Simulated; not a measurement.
# FeO4: one molecule under many settings

Aim: run FeO4 under a spread of inputs, and see what each costs and gives.

Computed with an electronic-structure code, Gaussian basis. Level: the settings change from run to run.

**1. The relaxed structure**

An earlier PBE0-D4/def2-SVP relaxation fixed the geometry.

5 atoms, charge 0, spin multiplicity 1.

Atoms are counted from 1 here; the program's logs count them from 0.

Bond lengths: Fe1–O2 1.553 Å, Fe1–O3 1.553 Å, Fe1–O4 1.553 Å, Fe1–O5 1.553 Å. Angles: O2–Fe1–O3 109.5°, O2–Fe1–O4 109.5°, O2–Fe1–O5 109.5°, O3–Fe1–O4 109.5°, O3–Fe1–O5 109.5°, O4–Fe1–O5 109.5°.

**2. r2SCAN50/def2-TZVPP**

This run has density fitting with def2-universal-jkfit, D4 dispersion.

in.yaml reads:

```yaml
crystal:
  periodic: [false, false, false]
  atoms:
    - {symbol: Fe, position_ang: [0.000000, -0.000001, -0.000004]}
    - {symbol: O, position_ang: [0.010270, -0.017489, 1.553108]}
    - {symbol: O, position_ang: [1.460954, 0.010188, -0.527335]}
    - {symbol: O, position_ang: [-0.739280, 1.271786, -0.498591]}
    - {symbol: O, position_ang: [-0.731934, -1.264484, -0.527188]}
basis:
  gaussian: {orbitals: def2-TZVPP, fitting: {mean_field: def2-universal-jkfit}}
hamiltonian: {xc: {name: r2SCAN50}, dispersion: d4}
scf: {omitted_lower_state_checks: [starts]}
```

Launch:

```
$ dft run in.yaml --threads 4 --pin off --events-out ev --progress --plain --max-ram 3916MiB
```

The program printed:

```text
Functional definition: r2SCAN50
  name "r2SCAN50"
  cite "Bursch, Neugebauer, Ehlert & Grimme, J. Chem. Phys. 156, 134105 (2022) doi:10.1063/5.0086040"
  cite "Furness, Kaplan, Ning, Perdew & Sun, J. Phys. Chem. Lett. 11, 8208 (2020) doi:10.1021/acs.jpclett.0c02405"
  cite "Furness, Kaplan, Ning, Perdew & Sun, J. Phys. Chem. Lett. 11, 9248 (2020) doi:10.1021/acs.jpclett.0c03077"
  parent r2scan
  parameter a = 0.5
  parameter k0 = 0.174
  parameter k1 = 0.065
  parameter a1 = 4.9479
  exchange = (1 - a)*r2scan_x(k0 = k0, k1 = k1, a1 = a1) + a*exact_x
  correlation = r2scan_c
these checks for a lower state are left out or cut short: starts
572 factors; integrals over basis functions are off by at most 8.8e-1 eV
mean field evaluation 1: about -42522.6135 eV, gradient 1.8e2 eV
mean field evaluation 2: about -42154.1541 eV, gradient 6.1e2 eV
mean field evaluation 4: about -42530.3394 eV, gradient 1.4e2 eV
mean field evaluation 8: about -42557.4105 eV, gradient 6.2e-1 eV
mean field evaluation 16: about -42557.4086 eV, gradient 5.0e-3 eV
mean field -42557.40860427 eV, -1563.9559197591 hartree, gradient 2.7e-5 eV, S^2 0.000000; 0 other end points of the search recorded, 0 dependent functions left out
reference -42557.40861115 eV, -1563.9559200120 hartree; 29, 29 occupied and 159, 159 virtual orbitals, 572 factors
Total energy: -42557.44290115 eV, -1563.9571801465 hartree
Checks for a lower state left out: starts
```

Wall time 8.5 s (4 threads of AMD EPYC, shared host).

**3. revPBE0/STO-3G**

in.yaml: that of step 2 with these lines changed.

```diff
@@ -9,4 +9,5 @@
 basis:
-  gaussian: {orbitals: def2-TZVPP, fitting: {mean_field: def2-universal-jkfit}}
-hamiltonian: {xc: {name: r2SCAN50}, dispersion: d4}
+  gaussian: {orbitals: STO-3G}
+hamiltonian: {xc: {name: revPBE0}}
 scf: {omitted_lower_state_checks: [starts]}
+output: {forces: true}
```

The command is unchanged.

The program printed, shortened:

```text
Functional definition: revPBE0
  name "revPBE0"
  cite "Zhang & Yang, Phys. Rev. Lett. 80, 890 (1998) doi:10.1103/PhysRevLett.80.890"
  cite "Adamo & Barone, J. Chem. Phys. 110, 6158 (1999) doi:10.1063/1.478522"
  cite "Perdew, Burke & Ernzerhof, Phys. Rev. Lett. 77, 3865 (1996) doi:10.1103/PhysRevLett.77.3865"
[...]
551 factors; integrals over basis functions are off by at most 1.1e-3 eV
[...]
a density is far from that of the atoms, so the factors are made again for it
614 factors; integrals over basis functions are off by at most 3.5e-5 eV
mean field -42085.94041454 eV, -1546.6297833592 hartree, gradient 3.5e-5 eV, S^2 0.000000; 0 other end points of the search recorded, 0 dependent functions left out
[...]
reference -42085.94043909 eV, -1546.6297842614 hartree; 29, 29 occupied and 9, 9 virtual orbitals, 614 factors
Total energy: -42085.94043909 eV, -1546.6297842614 hartree
Atom 0 at     0.000000    -0.000001    -0.000004 Å, force     0.000154    -0.000001     0.000107 eV/Å
Atom 1 at     0.010270    -0.017489     1.553108 Å, force    -0.044553     0.075864    -6.732227 eV/Å
Atom 2 at     1.460954     0.010188    -0.527335 Å, force    -6.332763    -0.044207     2.285776 eV/Å
Atom 3 at    -0.739280     1.271786    -0.498591 Å, force     3.204478    -5.512793     2.161237 eV/Å
Atom 4 at    -0.731934    -1.264484    -0.527188 Å, force     3.172685     5.481137     2.285107 eV/Å
Dipole moment:    -0.000002     0.000000    -0.000001 e Å
Checks for a lower state left out: starts
```

Wall time 2.5 s (4 threads of AMD EPYC, shared host).

Largest force 6.733 eV/Å, dipole 0.00 D.

**4. wB97X/def2-SVPD**

Options: a grid of angular degree 47, the search for lower states set to off.

in.yaml: that of step 3 with these lines changed.

```diff
@@ -9,5 +9,5 @@
 basis:
-  gaussian: {orbitals: STO-3G}
-hamiltonian: {xc: {name: revPBE0}}
-scf: {omitted_lower_state_checks: [starts]}
+  gaussian: {orbitals: def2-SVPD, final_grid: {core_spheres: 20, valence_spheres: 16, degree: 47}}
+hamiltonian: {xc: {name: wB97X}}
+scf: {lower_state_search: off}
 output: {forces: true}
```

Same command.

The program printed, shortened:

```text
Functional definition: wB97X
  name "wB97X"
  cite "Chai & Head-Gordon, J. Chem. Phys. 128, 084106 (2008) doi:10.1063/1.2834918"
  cite "Becke, J. Chem. Phys. 107, 8554 (1997) doi:10.1063/1.475007"
[...]
  # The coefficients of nought are those of the uniform gas.
[...]
      + exact_x_lr(omega)
[...]
      + integral(e_c_pw_opposite_spin*poly(b97_u_opposite, 1, cos1, cos2, cos3, cos4))
[...]
1236 factors; integrals over basis functions are off by at most 5.1e-4 eV
318 factors; integrals over basis functions are off by at most 1.5e-5 eV
[...]
mean field -42555.08152183 eV, -1563.8704010569 hartree, gradient 5.0e-6 eV, S^2 0.000000; 0 other end points of the search recorded, 0 dependent functions left out
[...]
reference -42555.08147777 eV, -1563.8703994379 hartree; 29, 29 occupied and 97, 97 virtual orbitals, 1236 factors
Total energy: -42555.08147777 eV, -1563.8703994379 hartree
Atom 0 at     0.000000    -0.000001    -0.000004 Å, force     0.000090    -0.000000     0.000063 eV/Å
Atom 1 at     0.010270    -0.017489     1.553108 Å, force    -0.001398     0.002375    -0.207340 eV/Å
Atom 2 at     1.460954     0.010188    -0.527335 Å, force    -0.195046    -0.001400     0.070373 eV/Å
Atom 3 at    -0.739280     1.271786    -0.498591 Å, force     0.098644    -0.169796     0.066576 eV/Å
Atom 4 at    -0.731934    -1.264484    -0.527188 Å, force     0.097710     0.168821     0.070328 eV/Å
Dipole moment:    -0.000001     0.000000    -0.000001 e Å
Checks for a lower state left out: stability, starts, cluster_reference, orbital_swaps, neighbouring_geometries, increment
```

It took 6.5 s on 4 threads of AMD EPYC, shared host.

Largest force 0.207 eV/Å, dipole 0.00 D.

**5. The runs in one table**

| level | charge | multiplicity | geometry | functions | energy (eV) | time |
| --- | --- | --- | --- | --- | --- | --- |
| r2SCAN50/def2-TZVPP | 0 | 1 | relaxed | 188 | -42557.443 | 8.5 s |
| revPBE0/STO-3G | 0 | 1 | relaxed | 38 | -42085.940 | 2.5 s |
| wB97X/def2-SVPD | 0 | 1 | relaxed | 126 | -42555.081 | 6.5 s |

**6. What came out**

| quantity | value |
| --- | --- |
| runs | 3 |
| quickest | revPBE0/STO-3G, 2.5 s |
| slowest | r2SCAN50/def2-TZVPP, 8.5 s |
| spread of total energies, same state and geometry | 471.5 eV |
| dipole, same state and geometry | 0.00 to 0.00 D |

What this shows: r2SCAN50/def2-TZVPP took 3 times as long as revPBE0/STO-3G. The jobs differ in tasks and options as well as level. The totals spread over 472 eV; they can't be compared across methods or bases. At the PBE0-D4/def2-SVP geometry and in the same state, the sound runs without point charges leave forces up to 6.73 eV/Å (revPBE0/STO-3G).
